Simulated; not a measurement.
# ScGa3: elastic constants, part 2 of 2

Aim: for ScGa3, relax the cell, tighten the relaxation for response calculations and compute the elastic constants.

DFT PBEsol, scalar-relativistic, plane waves, PAW. Earlier steps stand in the parts before.

## (4) Tight relaxation for the response runs, with the smearing for a metal

Response runs need a geometry at rest under their own mesh and occupations; hence this stricter relaxation.

Contents of input.yaml:

```yaml
crystal:
  lattice:
    - [4.0485722973, 0.0, 0.0]
    - [0.0, 4.0485722973, 0.0]
    - [0.0, 0.0, 4.0485722973]
  atoms:
    - { symbol: Sc, position: [0.0, 0.0, 0.0] }
    - { symbol: Ga, position: [0.0, 0.5, 0.5] }
    - { symbol: Ga, position: [0.5, 0.0, 0.5] }
    - { symbol: Ga, position: [0.5, 0.5, 0.0] }
basis:
  ecutwfc: 420
kpoints:
  mp_grid: { grid: [10, 10, 10] }
hamiltonian:
  xc: pbesol
scf:
  occupations: { method: fermi_dirac, width: 0.15 }
output:
  forces: true
  stress: true
  eigenvalues: true
relax:
  adjacent_minimum: "off"
  f_tol: 0.001
  max_steps: 60
  cell: { stress_tol: 0.01 }
```

Launch:

```
dft run input.yaml --threads 2 --pin off --max-ram 5120MiB --backend cpu --events-out ev --progress --plain --runs-dir out
```

What it wrote, cut to the lines that bear on the results:

```text
Warning: RAYON_NUM_THREADS=2 ignored (pool sized by the plan → 2); use --threads N
band count auto-derived: 31 (N_el = 50.0; filled up to band 25; 30 by the electrons, moments and atoms)
[...]
Pseudopotentials: kind: paw
Pseudopotential: Sc, paw, valence charge 11, recommended cutoff 420 eV (normal), Sc.paw
Pseudopotential: Ga, paw, valence charge 13, recommended cutoff 420 eV (normal), Ga.paw
Functional definition: PBEsol
[...]
Crystal: 4 atoms, lattice volume = 66.360 Å³
Basis set: ecut = 420 eV, 1309 PW (Γ), exchange–correlation on 60×60×60 points (8 copies of the dense FFT grid, shifted against one another)
Bands: 31, of which v1, the nominal top of the filled ones, is band 25 counted from 1 (24 counted from 0)
Symmetry: 48 space group operations
Space group: Pm-3m (ITA 221), of the structure as read, at distance tolerance 4.0e-5 Å
k-points: 56 of 1000
[...]
       -0.000312      -0.000000       0.000000
       -0.000000      -0.000312       0.000000
        0.000000       0.000000      -0.000312
  P = ⅓ Tr σ = -0.0003 GPa (-0.003 kbar)
--- Band table (eV; the first three rows and the last of 56) ---
[...]
--- Relaxed structure (3 steps of the walk, 3 accepted, 1 SCFs on fresh bases) ---
  F+E_penalty+E_count = -13343.24410064 eV   max|allowed force component| = 3.149e-29 eV/Å   (the final SCF, on the basis selected at the relaxed cell)
  cell:  # Å, volume = 66.4291 Å³
    - [4.049979528009043, 2.407412430484045e-35, -8.024708101613482e-36]
    - [-8.024708101613482e-36, 4.049979528009043, 0.0]
    - [8.024708101613482e-36, 0.0, 4.049979528009043]
  atoms:
    - { symbol: Sc, position: [4.026157156984633e-37, 1.838869854909596e-38, 3.097043967089794e-38] }
    - { symbol: Ga, position: [-2.1679307766270993e-37, 0.49999999999999994, 0.49999999999999994] }
    - { symbol: Ga, position: [0.49999999999999994, 2.9034787414766102e-39, 0.49999999999999994] }
    - { symbol: Ga, position: [0.49999999999999994, 0.49999999999999994, -4.645565950330467e-38] }
```

Wall time 32 s (2 threads of AMD EPYC (Zen 3), shared host); peak memory 0.45 GiB.

The steps of the relaxation:

```
step  E - E(step 1) (eV/cell)  largest force component (eV/Å)  pressure (GPa)  volume (Å³)
   1                   0.0000                          0.0000            0.09        66.36
   2                   0.0000                          0.0000           -0.03        66.46
   3                   0.0000                          0.0000            0.00        66.43
   4                   0.0000                          0.0000            0.00        66.43
```

Step 1 is the start. Step 4 repeats the geometry before it on a plane-wave basis chosen anew for that cell, so its energy need not be comparable with the rows above.

|  | before | after | change |
| --- | --- | --- | --- |
| a (Å) | 4.049 | 4.050 | 0.0 % |
| b (Å) | 4.049 | 4.050 | 0.0 % |
| c (Å) | 4.049 | 4.050 | 0.0 % |
| volume (Å³/atom) | 16.59 | 16.61 | +0.1 % |
| shortest distance (Å) | 2.863 | 2.864 | 0.0 % |
| space group (0.01 Å) | Pm-3m | Pm-3m | same |

The run keeps the 48 symmetry operations of the start, so it could not have lowered the symmetry.

## (5) Elastic constants, atoms relaxed

input.yaml: that of step 4 with these lines changed.

```diff
@@ -2,5 +2,5 @@
   lattice:
-    - [4.0485722973, 0.0, 0.0]
-    - [0.0, 4.0485722973, 0.0]
-    - [0.0, 0.0, 4.0485722973]
+    - [4.049979528, 0.0, 0.0]
+    - [0.0, 4.049979528, 0.0]
+    - [0.0, 0.0, 4.049979528]
   atoms:
@@ -22,6 +22,5 @@
   eigenvalues: true
-relax:
-  adjacent_minimum: "off"
-  f_tol: 0.001
-  max_steps: 60
-  cell: { stress_tol: 0.01 }
+elastic:
+  mode: relaxed_ion
+  amplitude: 0.005
+  stencil: two_point
```

Launch:

```
dft run input.yaml --threads 2 --pin off --max-ram 5120MiB --backend cpu --events-out ev --progress --plain --runs-dir out
```

What it wrote, cut to the lines that bear on the results:

```text
Warning: RAYON_NUM_THREADS=2 ignored (pool sized by the plan → 2); use --threads N
band count auto-derived: 32 (N_el = 50.0; filled up to band 25; 30 by the electrons, moments and atoms)
[...]
Pseudopotentials: kind: paw
Pseudopotential: Sc, paw, valence charge 11, recommended cutoff 420 eV (normal), Sc.paw
Pseudopotential: Ga, paw, valence charge 13, recommended cutoff 420 eV (normal), Ga.paw
Functional definition: PBEsol
[...]
Crystal: 4 atoms, lattice volume = 66.429 Å³
Basis set: ecut = 420 eV, 1309 PW (Γ), exchange–correlation on 60×60×60 points (8 copies of the dense FFT grid, shifted against one another)
Bands: 32, of which v1, the nominal top of the filled ones, is band 25 counted from 1 (24 counted from 0)
Symmetry: 48 space group operations
Space group: Pm-3m (ITA 221), of the structure as read, at distance tolerance 4.0e-5 Å
k-points: 56 of 1000
[...]
  moduli (Voigt/Reuss/Hill, GPa): K = 83.18/83.18/83.18   G = 44.96/44.72/44.84   E = 114.02   ν = 0.272
  mechanically stable: yes (min eigenvalue of sym C = 42.22 GPa)
  strain η (Voigt 11):  stress-route row diagonal C_11 = 148.59 GPa, energy-path curvature d²(F+E_count+ΔE)/dδ²/Ω₀ = 148.64 GPa
         δ    σ_11 (GPa)             F (eV)   n_scf  n_hpsi   n_pw
    -5.000e-3      -0.7567      -13343.2433270      11   91582   1328   relax 0 steps, max|allowed force component| 2.64e-29 eV/Å
     5.000e-3       0.7292      -13343.2433397       8   67768   1340   relax 0 steps, max|allowed force component| 1.58e-30 eV/Å
  strain η (Voigt 23):  stress-route row diagonal C_44 = 42.22 GPa, energy-path curvature d²(F+E_count+ΔE)/dδ²/Ω₀ = 42.23 GPa
         δ    σ_23 (GPa)             F (eV)   n_scf  n_hpsi   n_pw
    -5.000e-3      -0.2111      -13343.2438866       9  116068   1328   relax 0 steps, max|allowed force component| 1.11e-28 eV/Å
     5.000e-3       0.2111      -13343.2438866       7   96519   1328   relax 0 steps, max|allowed force component| 1.47e-28 eV/Å
```

It took 1.7 min on 2 threads of AMD EPYC (Zen 3), shared host; peak memory 0.64 GiB.

Derived from the tensor and the density, 6.352 g/cm³, with v_l = √((B+4G/3)/ρ), v_t = √(G/ρ), v_m = [(2/v_t³+1/v_l³)/3]^(−1/3) and Θ = (ħ/k_B)·v_m·(6π²n/V)^(1/3):

| quantity | value |
| --- | --- |
| bulk modulus B | 83.2 GPa |
| shear modulus G | 44.8 GPa |
| B/G | 1.86 |
| universal anisotropy index | 0.03 |
| sound speeds v_l, v_t | 4744, 2657 m/s |
| Debye temperature Θ | 345 K |

Young's modulus by Cartesian direction:

```
direction  E (GPa)
(1, 0, 0)      123
(0, 1, 0)      123
(0, 0, 1)      123
(1, 1, 0)      112
(1, 0, 1)      112
(0, 1, 1)      112
(1, 1, 1)      108
```

## (6) Outcome

This closing draws on all 2 parts. Changes of volume or cell count from the first structure of part 1.

```
                                                               quantity                                                                      value
                                                           relaxed cell  a = 4.050 Å, b = 4.050 Å, c = 4.050 Å, α = 90.00°, β = 90.00°, γ = 90.00°
                                                   space group (0.01 Å)                                                            Pm-3m (No. 221)
                                                                 volume                                                              16.61 Å³/atom
formation energy (elements from runs with the same settings, not shown)                                                              -0.55 eV/atom
                                            C11, C12, C44 (relaxed-ion)                                                            149, 50, 42 GPa
                                           B, G, E (Hill) (relaxed-ion)                                                            83, 45, 114 GPa
                                            Poisson ratio (relaxed-ion)                                                                       0.27
                                                      Debye temperature                                                                      345 K
```

The relaxed volume is 3.3 % smaller than at the start. That is more than thermal expansion of the reported cell explains. A measured lattice constant a of ScGa3 is 4.0919 Å (powder; “Type-I superconductivity in ScGa3 and LuGa3 single crystals”, 2012, arxiv:1205.6836); the calculated 4.050 Å misses it by -1.0 %. That is the cell relaxed with PBEsol, without thermal expansion or zero-point motion. The tensor is positive definite (least eigenvalue 42 GPa), so the crystal resists every homogeneous strain. By Pugh's rule of thumb B/G = 1.86 (over 1.75) points to a ductile solid; the elastic response is close to isotropic. For a metal these values are sensitive to the k mesh.
